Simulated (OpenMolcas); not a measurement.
**Ir²⁺ among point charges: CASSCF and CASPT2 levels and susceptibility**

Aim: the splitting of the states of Ir²⁺ in the field of 6 point charges, its lowest levels with spin-orbit coupling and its magnetic susceptibility.

Program: OpenMolcas 26.06. Level of theory: state-averaged CASSCF and CASPT2, spin-orbit coupling by RASSI with atomic mean-field integrals. These are calculated values, not measurements, unless marked.

## Step 1: What is computed

| Item | Value |
| --- | --- |
| Species | Ir²⁺ (iridium, Z = 77, 75 electrons) |
| Basis | ANO-RCC-VDZP [7s6p4d2f], 59 functions |
| Scalar Hamiltonian | DKH2, point nucleus |
| Inactive shells | 1s 2s 2p 3s 3p 3d 4s 4p 4d 4f 5s 5p |
| Active space | 7 electrons in 5 orbitals (5d) |
| Some configurations of this space | 5d⁷ |
| Orbitals | optimised for each spin and parity, averaged over all roots |

The outer shells:

5d7
```
5d [↑↓][↑↓][↑ ][↑ ][↑ ]
```

The ion sits among 6 point charges of -0.98 e arranged as an octahedron (Oh), 2.14 Å from the ion.

Each step is its own input file, run in one work folder so that later steps find the files of earlier ones. Labels, J, g values, rates, χT and fits are worked out afterwards by a script from the matrices that RASSI stores. The input lists half of the charges; inversion (Group=XYZ) makes the rest.

## Step 2: GATEWAY and SEWARD: basis and integrals

The input, a.inp:

```
&GATEWAY
Coord
1

Ir 0.0 0.0 0.0
Basis=ANO-RCC-VDZP
Group=XYZ
NoMove
AngMom=0.0 0.0 0.0
AMFI
XField
3 Angstrom 0
2.140000 0.000000 0.000000 -0.980000
0.000000 2.140000 0.000000 -0.980000
0.000000 0.000000 2.140000 -0.980000
&SEWARD
```

On the command line:

```sh
> OMP_NUM_THREADS=1 MOLCAS_MEM=1689 MOLCAS_PROJECT=a pymolcas a.inp > a.log
```

Output:

```text
Basis set label: IR.ANO-RCC...7S6P4D2F.

      Electronic valence basis set:
      ------------------
      Associated Effective Charge  77.000000 au
      Associated Actual Charge     77.000000 au
      Nuclear Model: Point charge

      Shell  nPrim  nBasis  Cartesian Spherical Contaminant
         s      24       7        X
         p      21       6        X
         d      15       4                 X
         f      11       2                 X
                  Relativistic Douglas-Kroll-Hess integrals:
                    - DKH order of Hamiltonian: 2
                    - DKH order of Properties : 0
                  Atomic mean-field integrals
```

## Step 3: Reference wave functions, quartets of even parity, 10 roots

The input, a.inp:

```
&RASSCF
FileOrb=start.orb
Symmetry=1
Spin=4
nActEl=7 0 0
Inactive=15 19
Ras2=5 0
CIRoot=10 10 1
SDav=10
CIMx=300
Iter=120 100
PrWF=0.3
OrbListing=Nothing
MaxOrb=0
>>> COPY $Project.JobIph JOB001
```

start.orb holds the contracted functions of the basis, ordered by shell, or the orbitals of the step before.

Output:

```text
Wave function specifications:
      -----------------------------

      Number of closed shell electrons          68
      Number of electrons in active shells       7
      Max number of holes in RAS1 space          0
      Max nr of electrons in RAS3 space          0
      Number of inactive orbitals               34
      Number of active orbitals                  5
      Number of secondary orbitals              20
      Spin quantum number                      1.5
      State symmetry                             1
Orbital specifications:
      -----------------------

      Symmetry species                           1   2
                                                ag  au
      Frozen orbitals                            0   0
      Inactive orbitals                         15  19
      Active orbitals                            5   0
      RAS1 orbitals                              0   0
      RAS2 orbitals                              5   0
      RAS3 orbitals                              0   0
      Secondary orbitals                         7  13
      Deleted orbitals                           0   0
      Number of basis functions                 27  32
      Number of CSFs                            10
      Number of root(s) required                10
      Iter CI   SX   CI       RASSCF       Energy    max ROT     max BLB   max BLB  Level Ln srch  Step   QN
          iter iter root      energy       change     param      element    value   shift minimum  type update
 Nr of preliminary CI iterations:   1
      Total energies have been shifted. Add               -17000.00 au
        1   1    5    0  -812.63373714    0.00E+00   9.15E-02   18  25 1  1.82E-01*  0.13   0.00    SX    NO
        2   1    6    0  -812.67372844   -4.00E-02*  2.51E-02   19  25 2  8.25E-02*  0.20   0.00    SX    NO
        3   1    5    0  -812.67936653   -5.64E-03*  1.38E-02   11  27 2  3.46E-02*  0.17   0.00    SX    NO
        4   1    5    0  -812.68075029   -1.38E-03*  7.00E-03   19  25 2  1.97E-02*  0.19   0.00    SX    NO
        5   1    5    0  -812.68115610   -4.06E-04*  2.26E-03   19  25 2 -1.02E-02*  0.18   0.65    QN   YES
        6   1    4    0  -812.68131996   -1.64E-04*  1.59E-04   18  25 1  3.26E-04*  0.18   1.01    QN   YES
        7   1    3    0  -812.68132013   -1.76E-07*  6.58E-05   20  27 1  8.50E-05   0.18   1.38    QN   YES
        8   1    3    0  -812.68132015   -1.84E-08*  1.54E-06   13  29 2 -3.81E-06   0.18   1.01    QN   YES
        9   1    2    0  -812.68132015   -2.55E-11  -1.52E-07   19  22 2  5.03E-07   0.18   1.10    QN   YES
      Convergence after  9 iterations
       10   1    2    0  -812.68132015   -2.55E-11  -1.52E-07   19  22 2  6.89E-08   0.18   1.10    QN   YES
      Natural orbitals and occupation numbers for root  1
      sym 1:   1.990354   1.990354   1.009646   1.000000   1.009646
      Natural orbitals and occupation numbers for root  2
      sym 1:   1.989699   1.010301   1.989699   1.010301   1.000000
      Natural orbitals and occupation numbers for root  3
      sym 1:   1.000000   1.983097   1.983097   1.016903   1.016903
::    RASSCF root number  1 Total energy: -17812.71582971
::    RASSCF root number  2 Total energy: -17812.71582971
::    RASSCF root number  3 Total energy: -17812.71582971
::    RASSCF root number  4 Total energy: -17812.69264821
::    RASSCF root number  5 Total energy: -17812.69264821
::    RASSCF root number  6 Total energy: -17812.69264821
::    RASSCF root number  7 Total energy: -17812.66535595
::    RASSCF root number  8 Total energy: -17812.64080394
::    RASSCF root number  9 Total energy: -17812.64080394
::    RASSCF root number 10 Total energy: -17812.64080394
```

## Step 4: CASSCF: doublets of even parity, 40 roots

The input, a.inp:

```
&RASSCF
FileOrb=start.orb
Symmetry=1
Spin=2
nActEl=7 0 0
Inactive=15 19
Ras2=5 0
CIRoot=40 40 1
SDav=40
CIMx=300
Iter=120 100
PrWF=0.3
OrbListing=Nothing
MaxOrb=0
>>> COPY $Project.JobIph JOB002
```

Output:

```text
Wave function specifications:
      -----------------------------

      Number of closed shell electrons          68
      Number of electrons in active shells       7
      Max number of holes in RAS1 space          0
      Max nr of electrons in RAS3 space          0
      Number of inactive orbitals               34
      Number of active orbitals                  5
      Number of secondary orbitals              20
      Spin quantum number                      0.5
      State symmetry                             1
Orbital specifications:
      -----------------------

      Symmetry species                           1   2
                                                ag  au
      Frozen orbitals                            0   0
      Inactive orbitals                         15  19
      Active orbitals                            5   0
      RAS1 orbitals                              0   0
      RAS2 orbitals                              5   0
      RAS3 orbitals                              0   0
      Secondary orbitals                         7  13
      Deleted orbitals                           0   0
      Number of basis functions                 27  32
      Number of CSFs                            40
      Number of root(s) required                40
      Iter CI   SX   CI       RASSCF       Energy    max ROT     max BLB   max BLB  Level Ln srch  Step   QN
          iter iter root      energy       change     param      element    value   shift minimum  type update
 Nr of preliminary CI iterations:   1
      Total energies have been shifted. Add               -17000.00 au
        1   1    4    0  -812.59648790    0.00E+00  -4.66E-03   17  24 1 -8.29E-03*  0.18   0.00    SX    NO
        2   1    5    0  -812.59666125   -1.73E-04*  9.71E-04   17  23 2 -4.91E-03*  0.17   0.00    SX    NO
        3   1    5    0  -812.59667727   -1.60E-05*  7.03E-04   14  29 2 -1.84E-03*  0.17   0.00    SX    NO
        4   1    5    0  -812.59668135   -4.08E-06*  3.46E-04   17  23 2 -1.11E-03*  0.17   0.00    SX    NO
        5   1    4    0  -812.59668254   -1.20E-06*  1.28E-04   17  23 2  5.63E-04*  0.17   0.65    QN   YES
        6   1    3    0  -812.59668306   -5.13E-07*  1.38E-06   17  20 2  7.17E-06   0.17   1.00    QN   YES
        7   1    3    0  -812.59668306   -8.37E-11   3.51E-07   17  20 2  1.71E-06   0.17   1.16    QN   YES
      Convergence after  7 iterations
        8   1    3    0  -812.59668306    7.28E-12   3.51E-07   20  27 1  1.71E-08   0.17   1.16    QN   YES
      Natural orbitals and occupation numbers for root  1
      sym 1:   1.014709   1.960523   1.935770   1.924155   0.164843
      Natural orbitals and occupation numbers for root  2
      sym 1:   0.164843   1.919775   1.944528   1.956144   1.014709
      Natural orbitals and occupation numbers for root  3
      sym 1:   1.058614   1.816226   1.166911   1.943650   1.014600
::    RASSCF root number  1 Total energy: -17812.66866338
::    RASSCF root number  2 Total energy: -17812.66866338
::    RASSCF root number  3 Total energy: -17812.65065922
::    RASSCF root number  4 Total energy: -17812.65065922
::    RASSCF root number  5 Total energy: -17812.65065922
::    RASSCF root number  6 Total energy: -17812.64868803
::    RASSCF root number  7 Total energy: -17812.64868803
::    RASSCF root number  8 Total energy: -17812.64868803
::    RASSCF root number  9 Total energy: -17812.63399492
::    RASSCF root number 10 Total energy: -17812.63167249
::    RASSCF root number 11 Total energy: -17812.63167249
::    RASSCF root number 12 Total energy: -17812.63167249
::    RASSCF root number 13 Total energy: -17812.62089758
::    RASSCF root number 14 Total energy: -17812.62089758
::    RASSCF root number 15 Total energy: -17812.62089758
::    RASSCF root number 16 Total energy: -17812.61940029
::    RASSCF root number 17 Total energy: -17812.61940029
::    RASSCF root number 18 Total energy: -17812.61940029
::    RASSCF root number 19 Total energy: -17812.61256105
::    RASSCF root number 20 Total energy: -17812.61256105
::    RASSCF root number 21 Total energy: -17812.60177441
::    RASSCF root number 22 Total energy: -17812.60177441
::    RASSCF root number 23 Total energy: -17812.60177441
::    RASSCF root number 24 Total energy: -17812.59913457
::    RASSCF root number 25 Total energy: -17812.59913457
::    RASSCF root number 26 Total energy: -17812.59913457
::    RASSCF root number 27 Total energy: -17812.59818359
::    RASSCF root number 28 Total energy: -17812.59818359
::    RASSCF root number 29 Total energy: -17812.56600186
::    RASSCF root number 30 Total energy: -17812.56600186
```

## Step 5: State interaction with spin-orbit coupling

The input, a.inp:

```
&RASSI
NrOfJobIphs=2 10 40
1 2 3 4 5 6 7 8 9 10
1 2 3 4 5 6 7 8 9 10 11 12 13 14 15 16 17 18 19 20 21 22 23 24 25 26 27
28 29 30 31 32 33 34 35 36 37 38 39 40
IphNames
JOB001
JOB002
EJob
SpinOrbit
DIPRint=1.0
SOCoupling=1000.0
Subsets=2
Property=9
'ANGMOM' 1 'ANGMOM' 2 'ANGMOM' 3 'MLTPL  1' 1 'MLTPL  1' 2 'MLTPL  1' 3
'AMFI' 1 'AMFI' 2 'AMFI' 3
SOProperty=3
'ANGMOM' 1 'ANGMOM' 2 'ANGMOM' 3
```

On the command line:

```sh
> OMP_NUM_THREADS=1 MOLCAS_MEM=1689 MOLCAS_PROJECT=a pymolcas a.inp > a.log
```

Output:

```text
SPIN-FREE ENERGIES:
  (Shifted by EMIN (a.u.) =     -17812.7158297054)

 SF State       Relative EMIN(au)   Rel lowest level(eV)    D:o, cm**(-1)      L_eff

     1             0.0000000000        0.0000000000              0.0000         3.0
     2             0.0000000000        0.0000000000              0.0000         3.0
     3             0.0000000000        0.0000000000              0.0000         3.0
     4             0.0231814989        0.6308007190           5087.7509         3.0
     5             0.0231814989        0.6308007190           5087.7509         3.0
     6             0.0231814989        0.6308007190           5087.7509         3.0
    11             0.0471663205        1.2834609655          10351.8108         4.0
    12             0.0471663205        1.2834609655          10351.8108         4.0
     7             0.0504737571        1.3734609005          11077.7092         3.0
    13             0.0651704875        1.7733793061          14303.2687         4.3
    14             0.0651704875        1.7733793061          14303.2687         4.3
    15             0.0651704875        1.7733793061          14303.2687         4.3
    16             0.0671416706        1.8270179320          14735.8934         3.9
    17             0.0671416706        1.8270179320          14735.8934         3.9
    18             0.0671416706        1.8270179320          14735.8934         3.9
    10             0.0750257657        2.0415550877          16466.2523         1.1
     9             0.0750257657        2.0415550877          16466.2523         1.1
     8             0.0750257657        2.0415550877          16466.2523         1.1
    19             0.0818347823        2.2268378701          17960.6587         4.0
    20             0.0841572123        2.2900344101          18470.3732         2.8
    21             0.0841572123        2.2900344101          18470.3732         2.8
    22             0.0841572123        2.2900344101          18470.3732         2.8
    23             0.0949321224        2.5832346497          20835.1926         4.5
    24             0.0949321224        2.5832346497          20835.1926         4.5
    25             0.0949321224        2.5832346497          20835.1926         4.5
    26             0.0964294150        2.6239780571          21163.8103         4.7
    27             0.0964294150        2.6239780571          21163.8103         4.7
    28             0.0964294150        2.6239780571          21163.8103         4.7
    29             0.1032686524        2.8100831868          22664.8494         4.1
    30             0.1032686524        2.8100831868          22664.8494         4.1
    31             0.1140552905        3.1036025627          25032.2428         3.1
    32             0.1140552905        3.1036025627          25032.2428         3.1
    33             0.1140552905        3.1036025627          25032.2428         3.1
    34             0.1166951323        3.1754363184          25611.6211         4.2
    35             0.1166951323        3.1754363184          25611.6211         4.2
    36             0.1166951323        3.1754363184          25611.6211         4.2
    37             0.1176461105        3.2013137518          25820.3367         3.4
    38             0.1176461105        3.2013137518          25820.3367         3.4
    39             0.1498278471        4.0770234176          32883.4115         3.0
    40             0.1498278471        4.0770234176          32883.4115         3.0
Eigenvalues of complex Hamiltonian:
   -----------------------------------
  (Shifted by EMIN (a.u.) =     -17812.7158297054)

 SO State       Relative EMIN(au)   Rel lowest level(eV)    D:o, cm**(-1)     J-value

     1            -0.0335422259        0.0000000000              0.0000         3.6
     2            -0.0335422259        0.0000000000              0.0000         3.6
     3            -0.0296303085        0.1064486950            858.5666         3.7
     4            -0.0296303085        0.1064486950            858.5666         3.7
     5            -0.0296303085        0.1064486951            858.5666         3.3
     6            -0.0296303085        0.1064486951            858.5666         3.3
     7            -0.0204720516        0.3556575629           2868.5717         3.3
     8            -0.0204720516        0.3556575629           2868.5717         3.3
     9            -0.0204720516        0.3556575629           2868.5717         3.5
    10            -0.0204720516        0.3556575629           2868.5717         3.5
    11             0.0047913586        1.0431099735           8413.2493         2.6
    12             0.0047913586        1.0431099735           8413.2493         2.6
    13             0.0106471302        1.2024536377           9698.4426         2.6
    14             0.0106471302        1.2024536377           9698.4426         2.6
    15             0.0106471302        1.2024536376           9698.4426         2.5
    16             0.0106471302        1.2024536376           9698.4426         2.5
    17             0.0173410383        1.3846041560          11167.5857         2.8
    18             0.0173410383        1.3846041560          11167.5857         2.8
    19             0.0204805937        1.4700358119          11856.6384         2.1
    20             0.0204805937        1.4700358119          11856.6384         2.2
    21             0.0204805937        1.4700358119          11856.6384         2.2
    22             0.0204805937        1.4700358119          11856.6384         2.1
    23             0.0244873013        1.5790638775          12736.0091         2.2
    24             0.0244873013        1.5790638775          12736.0091         2.2
    25             0.0373797785        1.9298860547          15565.5808         1.8
    26             0.0373797785        1.9298860547          15565.5808         1.8
    27             0.0373797785        1.9298860547          15565.5808         1.9
    28             0.0373797785        1.9298860547          15565.5808         1.9
    29             0.0427250744        2.0753389667          16738.7376         3.4
    30             0.0427250744        2.0753389667          16738.7376         3.4
    31             0.0427250744        2.0753389667          16738.7376         3.2
    32             0.0427250744        2.0753389667          16738.7376         3.2
    33             0.0503269323        2.2821960582          18407.1526         2.8
    34             0.0503269323        2.2821960582          18407.1526         2.8
    35             0.0503269323        2.2821960582          18407.1526         3.1
    36             0.0503269323        2.2821960582          18407.1526         3.1
    37             0.0549730041        2.4086221128          19426.8475         2.1
    38             0.0549730041        2.4086221128          19426.8475         2.1
    39             0.0568133478        2.4587004148          19830.7562         2.8
    40             0.0568133478        2.4587004149          19830.7562         2.7
    41             0.0568133478        2.4587004149          19830.7562         2.7
Weights of the five most important spin-orbit-free states for each spin-orbit state.

 SO State  Total energy (au)           Spin-free states, spin, and weights
 -------------------------------------------------------------------------------------------------------
    1        -0.033542       2 1.5  0.2850    3 1.5  0.2850    1 1.5  0.2850   19 0.5  0.0482    5 1.5  0.0199
    2        -0.033542       2 1.5  0.2850    3 1.5  0.2850    1 1.5  0.2850   19 0.5  0.0482    5 1.5  0.0199
    3        -0.029630       3 1.5  0.2661    1 1.5  0.2137    2 1.5  0.1700    5 1.5  0.1068    6 1.5  0.0988
    4        -0.029630       3 1.5  0.2560    1 1.5  0.2309    2 1.5  0.1629    5 1.5  0.1086    6 1.5  0.0964
    5        -0.029630       2 1.5  0.2632    1 1.5  0.2181    3 1.5  0.1685    4 1.5  0.1299    6 1.5  0.0525
    6        -0.029630       2 1.5  0.2703    1 1.5  0.2037    3 1.5  0.1759    4 1.5  0.1289    6 1.5  0.0558
    7        -0.020472       5 1.5  0.1468    1 1.5  0.1461    3 1.5  0.1437    2 1.5  0.1354    6 1.5  0.1263
    8        -0.020472       1 1.5  0.1460    3 1.5  0.1436    5 1.5  0.1432    2 1.5  0.1356    6 1.5  0.1295
    9        -0.020472       4 1.5  0.1631    2 1.5  0.1481    3 1.5  0.1398    1 1.5  0.1374    6 1.5  0.0936
   10        -0.020472       4 1.5  0.1628    2 1.5  0.1479    3 1.5  0.1399    1 1.5  0.1375    6 1.5  0.0904
   11         0.004791       2 1.5  0.2790    3 1.5  0.2790    1 1.5  0.2790    5 1.5  0.0427    6 1.5  0.0427
   12         0.004791       2 1.5  0.2790    3 1.5  0.2790    1 1.5  0.2790    5 1.5  0.0427    6 1.5  0.0427
```

These steps: 10 s of run time, 1 thread of Arm Neoverse V1, shared host.

States without spin-orbit coupling:

| state | degeneracy | E (cm-1) | free-ion L (%) |
| --- | --- | --- | --- |
| 4T1 | 3 | 0 | F (98) |
| 4T2 | 3 | 5088 | F (100) |
| 2E | 2 | 10352 | G (55) |
| 4A2 | 1 | 11078 | F (100) |
| 2T1 | 3 | 14303 | G (65) |
| 2T2 | 3 | 14736 | G (81) |
| 4T1 | 3 | 16466 | P (98) |
| 2A1 | 1 | 17961 | G (100) |
| 2T1 | 3 | 18470 | P (67) |
| 2T2 | 3 | 20835 | H (68) |
| 2T1 | 3 | 21164 | H (75) |
| 2E | 2 | 22665 | H (61) |
| 2T2 | 3 | 25032 | D (71) |
| 2T1 | 3 | 25612 | H (61) |
| 2E | 2 | 25820 | D (47) |
| 2T2 | 3 | 32883 | F (96) |
| 2T1 | 3 | 33837 | F (90) |
| 2A2 | 1 | 34229 | F (100) |
| 2E | 2 | 50780 | D (100) |
| 2T2 | 3 | 51315 | D (95) |

With spin-orbit coupling:

| E (cm-1) | Degeneracy | Label | 2S+1 | g |
| --- | --- | --- | --- | --- |
| 0.0 | 2 | Γ6 | 4 | 4.91 4.91 4.91 |
| 858.6 | 4 | Γ8 | 4 |  |
| 2869 | 4 | Γ8 | 4 |  |
| 8413 | 2 | Γ7 | 4 | 0.97 0.97 0.97 |
| 9698 | 4 | Γ8 | 4 |  |
| 11168 | 2 | Γ6 | 4 | 2.94 2.94 2.94 |
| 11857 | 4 | Γ8 | 4 |  |
| 12736 | 2 | Γ7 | 4 | 0.61 0.61 0.61 |
| 15566 | 4 | Γ8 | 4 |  |
| 16739 | 4 | Γ8 | 2 |  |
| 18407 | 4 | Γ8 | 2 |  |
| 19427 | 2 | Γ7 | 4 | 2.23 2.23 2.23 |
| 19831 | 4 | Γ8 | 4 |  |
| 21164 | 4 | Γ8 | 4 |  |
| 21170 | 2 | Γ6 | 2 | 2.01 2.01 2.01 |
| 23185 | 2 | Γ6 | 2 | 0.01 0.01 0.01 |
| 24040 | 2 | Γ6 | 2 | 0.49 0.49 0.49 |
| 24352 | 4 | Γ8 | 2 |  |
| 24807 | 2 | Γ7 | 2 | 0.10 0.10 0.10 |
| 26646 | 4 | Γ8 | 2 |  |
| 27555 | 4 | Γ8 | 2 |  |
| 27558 | 2 | Γ7 | 2 | 1.30 1.30 1.30 |
| 28079 | 2 | Γ6 | 2 | 2.53 2.53 2.53 |
| 30915 | 4 | Γ8 | 2 |  |

Principal g values are given for doublets only; a zero marks a field direction without first-order Zeeman splitting.

Powder χT (cm³ K/mol): 2.27 at 2 K, 2.28 at 5 K, 2.30 at 10 K, 2.35 at 20 K, 2.48 at 50 K, 2.71 at 100 K, 2.94 at 150 K, 3.16 at 200 K, 3.37 at 250 K, 3.56 at 300 K.

A ligand-field fit to the states below 45000 cm-1 gives 10Dq = 5617 cm-1, B = 812 cm-1 and C = 3286 cm-1 (C/B = 4.05), with a deviation of 139 cm-1.

(Part 1 of 2 ends here.)
